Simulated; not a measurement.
# MgZn2O3: energies, forces and stress near the listed structure

A set of self-consistent runs on MgZn2O3 under moves of single atoms, random distortions, further strains and shifts, distortions that keep the symmetry, other functionals, to map its energy surface near the listed cell.

Computed with an electronic-structure code (DFT PBE, scalar-relativistic, plane waves, PAW, unless a step's input says otherwise).

**1. The system as given**

It takes space group P-3m1 (No. 164, trigonal). Conventional cell: a = 3.053 Å, b = 3.053 Å, c = 7.452 Å, α = 90.00°, β = 90.00°, γ = 120.00°. Around Mg (site symmetry -3m) lie 6 O at 2.13 Å. Around Zn (site symmetry 3m) lie 6 O at 2.16 to 2.17 Å. Around O (site symmetry 3m) lie 3 Mg at 2.13 Å and 3 Zn at 2.17 Å. O (site symmetry -3m) has 6 Zn at 2.16 Å as nearest neighbours.

As a file:

```xyz
6
Lattice="3.0526 0.0000 0.0000 -1.5263 2.6436 0.0000 0.0000 0.0000 7.4520" Properties=species:S:1:pos:R:3 pbc="T T T"
Mg    0.0000    0.0000    0.0000
Zn    0.0000    1.7624    4.9811
Zn    1.5263    0.8812    2.4710
O     0.0000    1.7624    1.1975
O     1.5263    0.8812    6.2545
O     0.0000    0.0000    3.7260
```

The structure comes from the Materials Project (structure only).

**2. A random distortion, cell strained**

Against the listed cell: strain xx, yy, zz, yz, xz, xy = +2.5, +2.2, +2.7, +0.1, +0.5, +0.0 %; atoms moved by 0.06 Å root mean square, at most 0.08 Å.

input.yaml

```yaml
crystal:
  lattice:
    - [3.1279676756, -0.0010989356, 0.015262995]
    - [-1.564935544, 2.7022582682, -0.0057545214]
    - [0.037260215, 0.0052909505, 7.6523539158]
  atoms:
    - { symbol: Mg, position: [0.0291530875, 0.0153198542, 0.0021524299] }
    - { symbol: Zn, position: [0.3072230027, 0.6610947789, 0.6647364721] }
    - { symbol: Zn, position: [0.6465124105, 0.3209223601, 0.3283902449] }
    - { symbol: O, position: [0.3305960509, 0.6482261014, 0.1605658086] }
    - { symbol: O, position: [0.6797349107, 0.3491638494, 0.8406580169] }
    - { symbol: O, position: [0.0067805377, 0.005273056, 0.5034970276] }
basis:
  ecutwfc: 420
kpoints:
  mp_grid: { grid: [12, 12, 4] }
hamiltonian:
  xc: pbe
scf:
  occupations: { method: gaussian, width: 0.02 }
output:
  forces: true
  stress: true
  eigenvalues: true
  populations: true
```

Log, shortened:

```text
Warning: RAYON_NUM_THREADS=1 ignored (pool sized by the plan → 1); use --threads N
[...]
Pseudopotentials: kind: paw
Pseudopotential: Mg, paw, valence charge 10, recommended cutoff 420 eV (normal), Mg.paw
Pseudopotential: Zn, paw, valence charge 12, recommended cutoff 420 eV (normal), Zn.paw
Pseudopotential: O, paw, valence charge 6, recommended cutoff 420 eV (normal), O.paw
Functional definition: PBE
[...]
Crystal: 6 atoms, lattice volume = 64.667 Å³
Basis set: ecut = 420 eV, 1253 PW (Γ), exchange–correlation on 48×48×108 points (8 copies of the dense FFT grid, shifted against one another)
Bands: 32, of which v1, the nominal top of the filled ones, is band 26 counted from 1 (25 counted from 0)
Symmetry: 1 space group operations
Space group: P1 (ITA 1), of the structure as read, at distance tolerance 4.0e-5 Å
k-points: 292 of 576 (time reversal used)
[...]
SCF iter   1: F=—  HF=-10267.025453 eV  |F-HF|=—  |Δ(HF+E_count)|=         —  Δρ=1.59e-3  dr2=3.72e-3  ethr=1.77e-3  ⟨swp⟩=6.1  Hψ=41962  notcnv=0  defer=1
[...]
SCF iter   7: F=-10267.024895 eV  HF=-10267.024895 eV  |F-HF|=5.56e-9  |Δ(HF+E_count)|=   6.64e-8  Δρ=5.83e-6  dr2=2.45e-8  ethr=1.92e-10  ⟨swp⟩=7.7  Hψ=40702  notcnv=0
[...]
SCF converged after 7 iterations
Free energy (F): -10267.024895 eV
[...]
E sigma→0 (E₀):  -10267.024895 eV
Fermi energy:    8.486140 eV
[...]
--- Forces (eV/Å), atoms counted from 1 ---
  atom   1  Mg    -0.18846504    -0.21336121    -0.54408627
  atom   2  Zn     0.10972664     0.02664787     0.34603930
  atom   3  Zn     0.06847881     0.02672782     0.24633911
  atom   4  O     -0.01437248     0.22525907     0.27750777
  atom   5  O      0.06967094    -0.05175209     0.03595418
  atom   6  O     -0.04501265    -0.01351137    -0.36171447
[...]
--- Stress (GPa, compression-positive) ---
      -10.183627      -0.391735      -0.245223
       -0.391735      -9.288045       0.495412
       -0.245223       0.495412     -10.303583
  P = ⅓ Tr σ = -9.9251 GPa (-99.251 kbar)
--- Band table (eV; the first three rows and the last of 292) ---
[...]
--- Löwdin populations: 6 sites ---
  site symbol       q [e]
     0     Mg      8.4783
     1     Zn     10.6237
     2     Zn     10.6352
     3      O      7.2849
     4      O      7.2830
     5      O      7.2084
  spilling = 0.009355 (of n_electrons = 52.000000)
```

It took 65 s on 1 thread of an Arm CPU, shared host; peak memory 0.65 GiB.

Per atom:

```csv
atom,Löwdin electrons
Mg1,8.48
Zn2,10.62
Zn3,10.64
O4,7.28
O5,7.28
O6,7.21
```

The Löwdin counts miss 0.49 of the 52 electrons, which the atomic orbitals do not span, so they are no charges.

**3. Another functional, on a distorted cell: r2SCAN**

Against the listed cell: strain xx, yy, zz, yz, xz, xy = +5.2, +5.2, -3.8, +0.0, +0.0, +0.0 %; atoms moved by 0.10 Å root mean square, at most 0.16 Å.

input.yaml

```yaml
crystal:
  lattice:
    - [3.2104489008, 0.0, 0.0]
    - [-1.6052244504, 2.7803303056, 0.0]
    - [0.0, 0.0, 7.1667042735]
  atoms:
    - { symbol: Mg, position: [0.0, 0.0, 0.0] }
    - { symbol: Zn, position: [0.3333333333, 0.6666666667, 0.6466638598] }
    - { symbol: Zn, position: [0.6666666667, 0.3333333333, 0.3533361402] }
    - { symbol: O, position: [0.3333333333, 0.6666666667, 0.1688892772] }
    - { symbol: O, position: [0.6666666667, 0.3333333333, 0.8311107228] }
    - { symbol: O, position: [0.0, 0.0, 0.5] }
basis:
  ecutwfc: 500
kpoints:
  mp_grid: { grid: [12, 12, 4] }
hamiltonian:
  xc: r2scan
scf:
  occupations: { method: gaussian, width: 0.02 }
output:
  forces: true
  stress: true
  eigenvalues: true
```

Log, shortened:

```text
Warning: RAYON_NUM_THREADS=1 ignored (pool sized by the plan → 1); use --threads N
[...]
[... 1 set-up line as earlier in the session ...]
Pseudopotential: Mg, paw, valence charge 10, recommended cutoff 500 eV (meta_gga), Mg.paw
Pseudopotential: Zn, paw, valence charge 12, recommended cutoff 500 eV (meta_gga), Zn.paw
Pseudopotential: O, paw, valence charge 6, recommended cutoff 500 eV (meta_gga), O.paw
Functional definition: r2SCAN
[...]
Crystal: 6 atoms, lattice volume = 63.971 Å³
Basis set: ecut = 500 eV, 1641 PW (Γ), exchange–correlation on 96×96×216 points (64 copies of the dense FFT grid, shifted against one another)
Bands: 32, of which v1, the nominal top of the filled ones, is band 26 counted from 1 (25 counted from 0)
Symmetry: 12 space group operations
Space group: P-3m1 (ITA 164), of the structure as read, at distance tolerance 4.0e-5 Å
k-points: 69 of 576
[...]
SCF iter   8: F=-10286.950395 eV  HF=-10286.950395 eV  |F-HF|=1.97e-8  |Δ(HF+E_count)|=   1.34e-7  Δρ=1.09e-5  dr2=5.06e-8  dr2_τ=6.35e-9  ethr=1.92e-10  ⟨swp⟩=8.1  Hψ=10385  notcnv=0
[...]
SCF converged after 8 iterations
Free energy (F): -10286.950395 eV
[...]
E sigma→0 (E₀):  -10286.950395 eV
Fermi energy:    8.469306 eV
[...]
--- Forces (eV/Å), atoms counted from 1 ---
  atom   1  Mg     0.00000000     0.00000000     0.00000000
  atom   2  Zn     0.00000000    -0.00000000     1.99968782
  atom   3  Zn    -0.00000000     0.00000000    -1.99968782
  atom   4  O      0.00000000    -0.00000000     0.27180843
  atom   5  O     -0.00000000     0.00000000    -0.27180843
  atom   6  O      0.00000000     0.00000000     0.00000000
[...]
--- Stress (GPa, compression-positive) ---
      -18.726578       0.000000      -0.000000
       -0.000000     -18.726578       0.000000
       -0.000000       0.000000      -5.585767
  P = ⅓ Tr σ = -14.3463 GPa (-143.463 kbar)
--- Band table (eV; the first three rows and the last of 69) ---
[...]
```

Wall time 20 s (1 thread of an Arm CPU, shared host); peak memory 0.54 GiB.

**4. One atom moved**

What differs from the listed cell: atom 4 (O) moved by 0.09 Å.

input.yaml

```yaml
crystal:
  lattice:
    - [3.0525990062, 0.0, 0.0]
    - [-1.5262995031, 2.6436282869, 0.0]
    - [0.0, 0.0, 7.452043]
  atoms:
    - { symbol: Mg, position: [0.0, 0.0, 0.0] }
    - { symbol: Zn, position: [0.3333333333, 0.6666666667, 0.668416] }
    - { symbol: Zn, position: [0.6666666667, 0.3333333333, 0.331584] }
    - { symbol: O, position: [0.3099084896, 0.6481731439, 0.1690131565] }
    - { symbol: O, position: [0.6666666667, 0.3333333333, 0.8393] }
    - { symbol: O, position: [0.0, 0.0, 0.5] }
basis:
  ecutwfc: 420
kpoints:
  mp_grid: { grid: [12, 12, 4] }
hamiltonian:
  xc: pbe
scf:
  occupations: { method: gaussian, width: 0.02 }
output:
  forces: true
  stress: true
  eigenvalues: true
```

Log, shortened:

```text
Warning: RAYON_NUM_THREADS=1 ignored (pool sized by the plan → 1); use --threads N
[...]
[... 5 set-up lines as earlier in the session ...]
[...]
Crystal: 6 atoms, lattice volume = 60.138 Å³
Basis set: ecut = 420 eV, 1189 PW (Γ), exchange–correlation on 48×48×100 points (8 copies of the dense FFT grid, shifted against one another)
Bands: 32, of which v1, the nominal top of the filled ones, is band 26 counted from 1 (25 counted from 0)
[... 1 set-up line as earlier in the session ...]
Space group: P1 (ITA 1), of the structure as read, at distance tolerance 3.9e-5 Å
k-points: 292 of 576 (time reversal used)
[...]
SCF iter   1: F=—  HF=-10267.206223 eV  |F-HF|=—  |Δ(HF+E_count)|=         —  Δρ=1.50e-3  dr2=3.79e-3  ethr=1.77e-3  ⟨swp⟩=6.1  Hψ=42113  notcnv=0
[...]
SCF iter   7: F=-10267.205633 eV  HF=-10267.205633 eV  |F-HF|=3.64e-9  |Δ(HF+E_count)|=   6.31e-8  Δρ=4.87e-6  dr2=1.98e-8  ethr=1.92e-10  ⟨swp⟩=6.4  Hψ=36379  notcnv=0
[...]
SCF converged after 7 iterations
Free energy (F): -10267.205633 eV
[...]
E sigma→0 (E₀):  -10267.205633 eV
Fermi energy:    9.835342 eV
[...]
--- Forces (eV/Å), atoms counted from 1 ---
  atom   1  Mg    -0.05601014    -0.08147987     0.15294712
  atom   2  Zn    -0.00239293    -0.00244908    -0.18535936
  atom   3  Zn    -0.08140807    -0.07030868     0.20804094
  atom   4  O      0.15932229     0.17910217    -0.67700251
  atom   5  O     -0.02416694    -0.02465426     0.26759826
  atom   6  O      0.00465634    -0.00020947     0.23373035
[...]
--- Stress (GPa, compression-positive) ---
       -0.240854       0.061545       0.086229
        0.061545      -0.275352       0.179710
        0.086229       0.179710      -0.699565
  P = ⅓ Tr σ = -0.4053 GPa (-4.053 kbar)
--- Band table (eV; the first three rows and the last of 292) ---
[...]
```

Run time: 47 s. Hardware: 1 thread of an Arm CPU, shared host; peak memory 0.63 GiB.

**5. Functional and cell changed: PBEsol**

The change: strain xx, yy, zz, yz, xz, xy = -3.7, -3.7, -0.7, +0.0, +0.0, +0.0 %; atoms moved by 0.15 Å root mean square, at most 0.25 Å.

input.yaml

```yaml
crystal:
  lattice:
    - [2.9389812712, 0.0, 0.0]
    - [-1.4694906356, 2.5452324421, 0.0]
    - [0.0, 0.0, 7.3982392495]
  atoms:
    - { symbol: Mg, position: [0.0, 0.0, 0.0] }
    - { symbol: Zn, position: [0.3333333333, 0.6666666667, 0.7025227804] }
    - { symbol: Zn, position: [0.6666666667, 0.3333333333, 0.2974772196] }
    - { symbol: O, position: [0.3333333333, 0.6666666667, 0.1534735053] }
    - { symbol: O, position: [0.6666666667, 0.3333333333, 0.8465264947] }
    - { symbol: O, position: [0.0, 0.0, 0.5] }
basis:
  ecutwfc: 420
kpoints:
  mp_grid: { grid: [12, 12, 4] }
hamiltonian:
  xc: pbesol
scf:
  occupations: { method: gaussian, width: 0.02 }
output:
  forces: true
  stress: true
  eigenvalues: true
```

Log, shortened:

```text
Warning: RAYON_NUM_THREADS=1 ignored (pool sized by the plan → 1); use --threads N
[...]
[... 4 set-up lines as earlier in the session ...]
Functional definition: PBEsol
[...]
Crystal: 6 atoms, lattice volume = 55.342 Å³
Basis set: ecut = 420 eV, 1069 PW (Γ), exchange–correlation on 40×40×100 points (8 copies of the dense FFT grid, shifted against one another)
Bands: 32, of which v1, the nominal top of the filled ones, is band 26 counted from 1 (25 counted from 0)
[... 1 set-up line as earlier in the session ...]
Space group: P-3m1 (ITA 164), of the structure as read, at distance tolerance 3.8e-5 Å
k-points: 69 of 576
[...]
SCF iter   1: F=—  HF=-10158.560498 eV  |F-HF|=—  |Δ(HF+E_count)|=         —  Δρ=1.76e-2  dr2=1.56e-1  ethr=1.77e-3  ⟨swp⟩=6.3  Hψ=10268  notcnv=0
[...]
SCF iter   8: F=-10158.516770 eV  HF=-10158.516770 eV  |F-HF|=9.17e-9  |Δ(HF+E_count)|=   4.13e-9  Δρ=8.75e-6  dr2=3.25e-8  ethr=1.92e-10  ⟨swp⟩=8.6  Hψ=10005  notcnv=0
[...]
SCF converged after 8 iterations
Free energy (F): -10158.516770 eV
[...]
E sigma→0 (E₀):  -10158.516770 eV
Fermi energy:    11.746397 eV
[...]
--- Forces (eV/Å), atoms counted from 1 ---
  atom   1  Mg     0.00000000     0.00000000     0.00000000
  atom   2  Zn     0.00000000    -0.00000000    -4.55467614
  atom   3  Zn     0.00000000     0.00000000     4.55467614
  atom   4  O     -0.00000000     0.00000000    -1.09604285
  atom   5  O      0.00000000    -0.00000000     1.09604285
  atom   6  O      0.00000000    -0.00000000     0.00000000
[...]
--- Stress (GPa, compression-positive) ---
       15.769520       0.000000       0.000000
        0.000000      15.769520      -0.000000
        0.000000      -0.000000       2.683546
  P = ⅓ Tr σ = 11.4075 GPa (114.075 kbar)
--- Band table (eV; the first three rows and the last of 69) ---
[...]
```

Wall time 7.8 s (1 thread of an Arm CPU, shared host); peak memory 0.38 GiB.

**6. A distortion that keeps the symmetry**

The change: strain xx, yy, zz, yz, xz, xy = -0.6, -0.6, +0.9, +0.0, +0.0, +0.0 %; atoms moved by 0.03 Å root mean square, at most 0.05 Å.

input.yaml

```yaml
crystal:
  lattice:
    - [3.0357791857, 0.0, 0.0]
    - [-1.5178895928, 2.6290618951, 0.0]
    - [0.0, 0.0, 7.5227628881]
  atoms:
    - { symbol: Mg, position: [0.0, 0.0, 0.0] }
    - { symbol: Zn, position: [0.3333333333, 0.6666666667, 0.6686046667] }
    - { symbol: Zn, position: [0.6666666667, 0.3333333333, 0.3313953333] }
    - { symbol: O, position: [0.3333333333, 0.6666666667, 0.1537297638] }
    - { symbol: O, position: [0.6666666667, 0.3333333333, 0.8462702362] }
    - { symbol: O, position: [0.0, 0.0, 0.5] }
basis:
  ecutwfc: 420
kpoints:
  mp_grid: { grid: [12, 12, 4] }
hamiltonian:
  xc: pbe
scf:
  occupations: { method: gaussian, width: 0.02 }
output:
  forces: true
  stress: true
  eigenvalues: true
```

Log, shortened:

```text
Warning: RAYON_NUM_THREADS=1 ignored (pool sized by the plan → 1); use --threads N
[...]
[... 5 set-up lines as earlier in the session ...]
[...]
Crystal: 6 atoms, lattice volume = 60.041 Å³
Basis set: ecut = 420 eV, 1189 PW (Γ), exchange–correlation on 48×48×108 points (8 copies of the dense FFT grid, shifted against one another)
Bands: 32, of which v1, the nominal top of the filled ones, is band 26 counted from 1 (25 counted from 0)
[... 1 set-up line as earlier in the session ...]
Space group: P-3m1 (ITA 164), of the structure as read, at distance tolerance 3.9e-5 Å
k-points: 69 of 576
[...]
SCF iter   1: F=—  HF=-10267.191152 eV  |F-HF|=—  |Δ(HF+E_count)|=         —  Δρ=2.08e-3  dr2=6.18e-3  ethr=1.77e-3  ⟨swp⟩=6.1  Hψ=10013  notcnv=0
[...]
SCF iter   7: F=-10267.190054 eV  HF=-10267.190054 eV  |F-HF|=4.35e-10  |Δ(HF+E_count)|=   5.36e-8  Δρ=4.94e-6  dr2=1.96e-8  ethr=1.92e-10  ⟨swp⟩=7.1  Hψ=8854  notcnv=0
[...]
SCF converged after 7 iterations
Free energy (F): -10267.190054 eV
[...]
E sigma→0 (E₀):  -10267.190054 eV
Fermi energy:    9.664146 eV
[...]
--- Forces (eV/Å), atoms counted from 1 ---
  atom   1  Mg    -0.00000000     0.00000000     0.00000000
  atom   2  Zn     0.00000000     0.00000000     0.33749278
  atom   3  Zn    -0.00000000    -0.00000000    -0.33749278
  atom   4  O      0.00000000    -0.00000000     0.77753329
  atom   5  O     -0.00000000     0.00000000    -0.77753329
  atom   6  O      0.00000000     0.00000000     0.00000000
[...]
--- Stress (GPa, compression-positive) ---
        0.375275       0.000000       0.000000
        0.000000       0.375275      -0.000000
        0.000000      -0.000000      -2.421037
  P = ⅓ Tr σ = -0.5568 GPa (-5.568 kbar)
--- Band table (eV; the first three rows and the last of 69) ---
[...]
```

Wall time 7.1 s (1 thread of an Arm CPU, shared host); peak memory 0.39 GiB.

**7. A distortion that keeps the symmetry**

Against the listed cell: strain xx, yy, zz, yz, xz, xy = +4.0, +4.0, -2.0, +0.0, +0.0, +0.0 %; atoms moved by 0.25 Å root mean square, at most 0.32 Å.

input.yaml

```yaml
crystal:
  lattice:
    - [3.1751913823, 0.0, 0.0]
    - [-1.5875956911, 2.7497963989, 0.0]
    - [0.0, 0.0, 7.3041944669]
  atoms:
    - { symbol: Mg, position: [0.0, 0.0, 0.0] }
    - { symbol: Zn, position: [0.3333333333, 0.6666666667, 0.6285871938] }
    - { symbol: Zn, position: [0.6666666667, 0.3333333333, 0.3714128062] }
    - { symbol: O, position: [0.3333333333, 0.6666666667, 0.2030088685] }
    - { symbol: O, position: [0.6666666667, 0.3333333333, 0.7969911315] }
    - { symbol: O, position: [0.0, 0.0, 0.5] }
basis:
  ecutwfc: 420
kpoints:
  mp_grid: { grid: [12, 12, 4] }
hamiltonian:
  xc: pbe
scf:
  occupations: { method: gaussian, width: 0.02 }
output:
  forces: true
  stress: true
  eigenvalues: true
```

Log, shortened:

```text
Warning: RAYON_NUM_THREADS=1 ignored (pool sized by the plan → 1); use --threads N
[...]
[... 5 set-up lines as earlier in the session ...]
[...]
Crystal: 6 atoms, lattice volume = 63.774 Å³
Basis set: ecut = 420 eV, 1225 PW (Γ), exchange–correlation on 48×48×100 points (8 copies of the dense FFT grid, shifted against one another)
Bands: 32, of which v1, the nominal top of the filled ones, is band 26 counted from 1 (25 counted from 0)
[... 2 set-up lines as earlier in the session ...]
k-points: 69 of 576
[...]
SCF iter   1: F=—  HF=-10265.586449 eV  |F-HF|=—  |Δ(HF+E_count)|=         —  Δρ=2.00e-3  dr2=9.66e-3  ethr=1.77e-3  ⟨swp⟩=6.2  Hψ=10005  notcnv=0
[...]
SCF iter   7: F=-10265.584268 eV  HF=-10265.584268 eV  |F-HF|=3.02e-9  |Δ(HF+E_count)|=   7.08e-8  Δρ=6.48e-6  dr2=2.32e-8  ethr=1.92e-10  ⟨swp⟩=5.1  Hψ=9575  notcnv=0
[...]
SCF converged after 7 iterations
Free energy (F): -10265.584268 eV
[...]
E sigma→0 (E₀):  -10265.584268 eV
Fermi energy:    8.814264 eV
[...]
--- Forces (eV/Å), atoms counted from 1 ---
  atom   1  Mg     0.00000000     0.00000000     0.00000000
  atom   2  Zn     0.00000000    -0.00000000     2.98694253
  atom   3  Zn    -0.00000000     0.00000000    -2.98694253
  atom   4  O     -0.00000000     0.00000000    -1.96339637
  atom   5  O      0.00000000    -0.00000000     1.96339637
  atom   6  O      0.00000000    -0.00000000     0.00000000
[...]
--- Stress (GPa, compression-positive) ---
       -0.957763      -0.000000       0.000000
       -0.000000      -0.957763      -0.000000
        0.000000      -0.000000      -2.777995
  P = ⅓ Tr σ = -1.5645 GPa (-15.645 kbar)
--- Band table (eV; the first three rows and the last of 69) ---
[...]
```

Run time: 7.6 s. Hardware: 1 thread of an Arm CPU, shared host; peak memory 0.39 GiB.

**8. All points side by side**

```
step                                             case  energy (meV/atom)  pressure (GPa)  largest force (eV/Å)  gap on the mesh (eV)
                             listed cell, run earlier                  0            -0.8                  0.02                  1.72
   2               a random distortion, cell strained              +34.9            -9.9                  0.61                  1.28
   3  another functional, on a distorted cell: r2SCAN                n/a           -14.3                  2.00                  1.75
   4                                   one atom moved               +4.8            -0.4                  0.72                  1.65
   5              functional and cell changed: PBEsol                n/a            11.4                  4.55                  0.54
   6             a distortion that keeps the symmetry               +7.4            -0.6                  0.78                  1.69
   7             a distortion that keeps the symmetry             +275.0            -1.6                  2.99                  1.00
```

Energies are counted from the listed cell, with the smearing taken to zero. Other atoms or functionals have another zero of energy (n/a). 

What this shows: The listed cell carries -0.8 GPa and forces up to 0.02 eV/Å at this level, so it is close to this functional's equilibrium. The comparable points lie above the listed cell. The costliest is step 7, at 275 meV/atom. Among the distorted cells of the listed formula and level the largest force, 2.99 eV/Å, comes in step 7, shared by 2 atoms. Among the distorted cells of the listed formula and level the gap runs from 1.00 eV to 1.69 eV.

The gaps are Kohn-Sham values of a semilocal functional, not quasiparticle or optical gaps. Such gaps usually fall short of the measured ones.
